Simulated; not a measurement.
# CH₄BFGe: single points with varied inputs

Aim: run CH₄BFGe under a spread of inputs, and see what each costs and gives.

Computed with an electronic-structure code, Gaussian basis. Level: the settings change from run to run.

## 1. The geometry

The structure was relaxed beforehand with PBE0-D4 in a triple-zeta def2 set.

SMILES `F[B]1[CH2][GeH2]1`, 8 atoms, charge 0, spin multiplicity 1.

Atoms are counted from 1 here; the program's logs count them from 0.

Bond lengths: F1–B2 1.314 Å, B2–C3 1.490 Å, B2–Ge4 1.992 Å, C3–Ge4 2.148 Å, C3–H5 1.088 Å, C3–H6 1.089 Å, Ge4–H7 1.530 Å, Ge4–H8 1.537 Å. Angles: F1–B2–C3 135.5°, F1–B2–Ge4 137.8°, C3–B2–Ge4 74.6°, B2–C3–Ge4 63.4°, B2–C3–H5 119.8°, B2–C3–H6 123.7°, Ge4–C3–H5 92.6°, Ge4–C3–H6 133.5°, H5–C3–H6 112.8°, B2–Ge4–C3 42.0°, B2–Ge4–H7 126.0°, B2–Ge4–H8 122.0°, C3–Ge4–H7 102.9°, C3–Ge4–H8 119.8°, H7–Ge4–H8 110.9°.

## 2. r2SCAN50/def2-SVP

This run has D3(BJ) with three-body dispersion.

The input, in.yaml:

```yaml
crystal:
  periodic: [false, false, false]
  atoms:
    - {symbol: F, position_ang: [-1.002428, 1.127492, 1.872939]}
    - {symbol: B, position_ang: [-0.542959, 0.743824, 0.702821]}
    - {symbol: C, position_ang: [0.805298, 0.597318, 0.085682]}
    - {symbol: Ge, position_ang: [-0.676409, -0.849858, -0.484001]}
    - {symbol: H, position_ang: [0.965647, 0.911212, -0.943964]}
    - {symbol: H, position_ang: [1.729282, 0.539090, 0.658259]}
    - {symbol: H, position_ang: [-0.590641, -0.842769, -2.011276]}
    - {symbol: H, position_ang: [-0.595688, -2.283510, 0.063739]}
basis:
  gaussian: {orbitals: def2-SVP}
hamiltonian: {xc: {name: r2SCAN50}, dispersion: d3bjatm}
```

On the command line:

```bash
$ dft run in.yaml --threads 2 --pin off --events-out ev --progress --plain --max-ram 4352MiB
```

Standard output:

```text
Functional definition: r2SCAN50
  name "r2SCAN50"
  cite "Bursch, Neugebauer, Ehlert & Grimme, J. Chem. Phys. 156, 134105 (2022) doi:10.1063/5.0086040"
  cite "Furness, Kaplan, Ning, Perdew & Sun, J. Phys. Chem. Lett. 11, 8208 (2020) doi:10.1021/acs.jpclett.0c02405"
  cite "Furness, Kaplan, Ning, Perdew & Sun, J. Phys. Chem. Lett. 11, 9248 (2020) doi:10.1021/acs.jpclett.0c03077"
  parent r2scan
  parameter a = 0.5
  parameter k0 = 0.174
  parameter k1 = 0.065
  parameter a1 = 4.9479
  exchange = (1 - a)*r2scan_x(k0 = k0, k1 = k1, a1 = a1) + a*exact_x
  correlation = r2scan_c
938 factors; integrals over basis functions are off by at most 1.5e-3 eV
mean field evaluation 1: about -60994.4776 eV, gradient 4.0e1 eV
mean field evaluation 2: about -60994.2477 eV, gradient 3.9e1 eV
mean field evaluation 4: about -60998.1635 eV, gradient 1.7e0 eV
mean field evaluation 8: about -60998.3665 eV, gradient 2.1e-1 eV
mean field evaluation 16: about -60998.3666 eV, gradient 1.7e-4 eV
mean field -60998.36662583 eV, -2241.6486273215 hartree, gradient 5.5e-5 eV, S^2 0.000000; 0 other end points of the search recorded, 0 dependent functions left out
reference -60998.36663133 eV, -2241.6486275236 hartree; 28, 28 occupied and 66, 66 virtual orbitals, 938 factors
Total energy: -60998.41499945 eV, -2241.6504050192 hartree
```

Wall time 3.6 s (2 threads of Arm Neoverse V2, shared host).

## 3. B2GP-PLYP/def2-TZVPD

This run has charge +1, multiplicity 2, density fitting with def2-universal-jkfit.

in.yaml, as its differences from that of step 2:

```diff
@@ -12,3 +12,6 @@
 basis:
-  gaussian: {orbitals: def2-SVP}
-hamiltonian: {xc: {name: r2SCAN50}, dispersion: d3bjatm}
+  gaussian: {orbitals: def2-TZVPD, fitting: {mean_field: def2-universal-jkfit}}
+total_charge: 1
+magnetization: {spin_polarized: true, initial_magnetization: 1}
+hamiltonian: {xc: {name: B2GP-PLYP}}
+output: {forces: true}
```

The command is unchanged.

Standard output (excerpt; [...] marks lines left out):

```text
Functional definition: B2GP-PLYP
  name "B2GP-PLYP"
  cite "Karton, Tarnopolsky, Lamère, Schatz & Martin, J. Phys. Chem. A 112, 12868 (2008) doi:10.1021/jp801805p"
  cite "Becke, Phys. Rev. A 38, 3098 (1988) doi:10.1103/PhysRevA.38.3098"
  cite "Lee, Yang & Parr, Phys. Rev. B 37, 785 (1988) doi:10.1103/PhysRevB.37.785"
[...]
565 factors; integrals over basis functions are off by at most 1.6e0 eV
[...]
mean field -60980.22016975 eV, -2240.9817573607 hartree, gradient 5.4e-6 eV, S^2 0.768800; 2 other end points of the search recorded, 0 dependent functions left out
12 core orbitals not correlated: weight in the atoms' cores, before any rotation towards them, 1.000 or more for the frozen orbitals, at most 0.000 for the correlated occupied ones
reference -60980.22028909 eV, -2240.9817617462 hartree; 16, 15 occupied and 176, 177 virtual orbitals, 565 factors
second order -22.62937722 eV of doubles, -0.00000000 eV of singles
[...]
Total energy: -60988.36686489 eV, -2241.2811428849 hartree
Atom 0 at    -1.002428     1.127492     1.872939 Å, force    -0.151440    -0.576397    -1.637589 eV/Å
Atom 1 at    -0.542959     0.743824     0.702821 Å, force     1.371921     2.254688     2.906985 eV/Å
Atom 2 at     0.805298     0.597318     0.085682 Å, force    -0.649029     1.775319    -0.235566 eV/Å
Atom 3 at    -0.676409    -0.849858    -0.484001 Å, force     0.407539    -3.099833    -1.560144 eV/Å
Atom 4 at     0.965647     0.911212    -0.943964 Å, force    -0.058950    -0.094919    -0.015031 eV/Å
Atom 5 at     1.729282     0.539090     0.658259 Å, force    -0.215874    -0.840361     0.221548 eV/Å
Atom 6 at    -0.590641    -0.842769    -2.011276 Å, force    -0.391132     0.261385     0.216585 eV/Å
Atom 7 at    -0.595688    -2.283510     0.063739 Å, force    -0.313035     0.320118     0.103212 eV/Å
Dipole moment:     0.233985    -0.018388    -0.366722 e Å
```

Wall time 37 s (2 threads of Arm Neoverse V2, shared host); peak memory 0.89 GiB.

Largest force 3.926 eV/Å, ⟨S²⟩ 0.769.

## 4. SVWN5/def2-TZVPP

Options: atoms shaken by 0.15 Å, relativity set to none, the search for lower states set to full.

The input, in.yaml:

```yaml
crystal:
  periodic: [false, false, false]
  atoms:
    - {symbol: F, position_ang: [-0.703938, 0.924461, 2.124110]}
    - {symbol: B, position_ang: [-0.237706, 1.037919, 0.930638]}
    - {symbol: C, position_ang: [0.776243, 0.535046, 0.098863]}
    - {symbol: Ge, position_ang: [-0.724214, -0.796186, -0.830236]}
    - {symbol: H, position_ang: [0.774256, 0.775887, -0.997371]}
    - {symbol: H, position_ang: [1.698615, 0.498875, 0.699222]}
    - {symbol: H, position_ang: [-0.754894, -0.887297, -1.958274]}
    - {symbol: H, position_ang: [-0.361515, -2.363853, 0.016160]}
basis:
  gaussian: {orbitals: def2-TZVPP}
hamiltonian: {xc: {name: SVWN5}, pseudopotentials: {relativity: none}}
scf: {lower_state_search: full}
output: {forces: true}
```

Launched as before.

Standard output (excerpt; [...] marks lines left out):

```text
Functional definition: SVWN5
  name "SVWN5"
  cite "Dirac, Proc. Camb. Phil. Soc. 26, 376 (1930) doi:10.1017/S0305004100016108"
  cite "Slater, Phys. Rev. 81, 385 (1951) doi:10.1103/PhysRev.81.385"
  cite "Vosko, Wilk & Nusair, Can. J. Phys. 58, 1200 (1980) doi:10.1139/p80-159"
[...]
1099 factors; their error is unknown
[...]
mean field -60889.73335889 eV, -2237.6564283955 hartree, gradient 1.6e-5 eV, S^2 0.000000; 0 other end points of the search recorded, 0 dependent functions left out
[...]
reference -60889.73339662 eV, -2237.6564297822 hartree; 28, 28 occupied and 169, 169 virtual orbitals, 1099 factors
Total energy: -60889.73339662 eV, -2237.6564297822 hartree
Atom 0 at    -0.703938     0.924461     2.124110 Å, force     0.034040     0.727767     0.262235 eV/Å
Atom 1 at    -0.237706     1.037919     0.930638 Å, force    -2.616473    -1.926142    -0.653831 eV/Å
Atom 2 at     0.776243     0.535046     0.098863 Å, force     1.041737     0.327787    -1.400702 eV/Å
Atom 3 at    -0.724214    -0.796186    -0.830236 Å, force    -0.295098     0.308313    20.805042 eV/Å
Atom 4 at     0.774256     0.775887    -0.997371 Å, force     0.859681     0.502360     0.694906 eV/Å
Atom 5 at     1.698615     0.498875     0.699222 Å, force     0.806145    -0.603102    -0.855435 eV/Å
Atom 6 at    -0.754894    -0.887297    -1.958274 Å, force     0.557732    -1.264689   -17.480672 eV/Å
Atom 7 at    -0.361515    -2.363853     0.016160 Å, force    -0.387765     1.927707    -1.371543 eV/Å
Dipole moment:     0.277374     0.251380    -0.131447 e Å
```

Wall time 2.3 s (2 threads of Arm Neoverse V2, shared host); peak memory 0.25 GiB.

Largest force 20.809 eV/Å, dipole 1.91 D.

## 5. HSE06/ANO-RCC-VTZP

This run has charge +1, multiplicity 2, atoms shaken by 0.03 Å, density fitting with def2-universal-jkfit, high accuracy.

The input, in.yaml:

```yaml
crystal:
  periodic: [false, false, false]
  atoms:
    - {symbol: F, position_ang: [-1.013413, 1.093704, 1.906773]}
    - {symbol: B, position_ang: [-0.539017, 0.711662, 0.689544]}
    - {symbol: C, position_ang: [0.815522, 0.617869, 0.089723]}
    - {symbol: Ge, position_ang: [-0.657767, -0.808684, -0.457220]}
    - {symbol: H, position_ang: [0.964263, 0.908488, -1.022046]}
    - {symbol: H, position_ang: [1.730426, 0.549786, 0.667542]}
    - {symbol: H, position_ang: [-0.603201, -0.842298, -1.971769]}
    - {symbol: H, position_ang: [-0.608508, -2.301550, 0.073192]}
basis:
  gaussian: {orbitals: ANO-RCC-VTZP, fitting: {mean_field: def2-universal-jkfit}}
total_charge: 1
magnetization: {spin_polarized: true, initial_magnetization: 1}
hamiltonian: {xc: {name: HSE06}}
accuracy: high
output: {forces: true}
```

The command is unchanged.

Standard output:

```text
Functional definition: HSE06
  name "HSE06"
  cite "Heyd, Scuseria & Ernzerhof, J. Chem. Phys. 118, 8207 (2003) doi:10.1063/1.1564060"
  cite "Krukau, Vydrov, Izmaylov & Scuseria, J. Chem. Phys. 125, 224106 (2006) doi:10.1063/1.2404663"
  cite "Heyd & Scuseria, J. Chem. Phys. 120, 7274 (2004) doi:10.1063/1.1668634"
  cite "Ernzerhof & Perdew, J. Chem. Phys. 109, 3313 (1998) doi:10.1063/1.476928"
  cite "Perdew, Burke & Ernzerhof, Phys. Rev. Lett. 77, 3865 (1996) doi:10.1103/PhysRevLett.77.3865"
  parent pbe
  parameter a = 0.25
  parameter omega = 0.11/bohr
  # The whole range is PBE's own exchange, as in plane waves. The composition of these papers is wPBEh.
  exchange = pbe_x - a*pbe_x_sr(omega) + a*exact_x_sr(omega)
  correlation = pbe_c
565 factors; integrals over basis functions are off by at most 9.1e-1 eV
565 factors; integrals over basis functions are off by at most 3.9e-7 eV
mean field evaluation 1: about -61570.8054 eV, gradient 6.5e1 eV
mean field evaluation 2: about -61471.4935 eV, gradient 1.5e2 eV
mean field evaluation 4: about -61588.0383 eV, gradient 2.4e1 eV
mean field evaluation 8: about -61590.4356 eV, gradient 2.9e-1 eV
mean field evaluation 16: about -61590.4356 eV, gradient 2.5e-3 eV
mean field evaluation 32: about -61589.6433 eV, gradient 5.6e0 eV
mean field -61590.43557591 eV, -2263.4067599179 hartree, gradient 4.7e-8 eV, S^2 0.758688; 2 other end points of the search recorded, 0 dependent functions left out
the calculation of the forces begins
reference -61590.43558351 eV, -2263.4067601973 hartree; 28, 27 occupied and 161, 162 virtual orbitals, 565 factors
Total energy: -61590.43558351 eV, -2263.4067601973 hartree
Relativity: scalar
Atom 0 at    -1.013413     1.093704     1.906773 Å, force     0.584022    -0.990049    -3.122178 eV/Å
Atom 1 at    -0.539017     0.711662     0.689544 Å, force     0.349765     3.354882     4.913703 eV/Å
Atom 2 at     0.815522     0.617869     0.089723 Å, force    -0.037845     2.387285    -1.880094 eV/Å
Atom 3 at    -0.657767    -0.808684    -0.457220 Å, force    -0.355929    -4.838320    -1.805526 eV/Å
Atom 4 at     0.964263     0.908488    -1.022046 Å, force    -0.122307    -0.507041     1.826822 eV/Å
Atom 5 at     1.730426     0.549786     0.667542 Å, force     0.079781    -0.720191     0.162317 eV/Å
Atom 6 at    -0.603201    -0.842298    -1.971769 Å, force    -0.300300     0.314885    -0.004566 eV/Å
Atom 7 at    -0.608508    -2.301550     0.073192 Å, force    -0.197187     0.998548    -0.090478 eV/Å
Dipole moment:     0.318650    -0.026864    -0.440995 e Å
```

Wall time 33 s (2 threads of Arm Neoverse V2, shared host); peak memory 0.76 GiB.

Largest force 5.960 eV/Å, ⟨S²⟩ 0.759.

(Continued in part 2 of 2.)
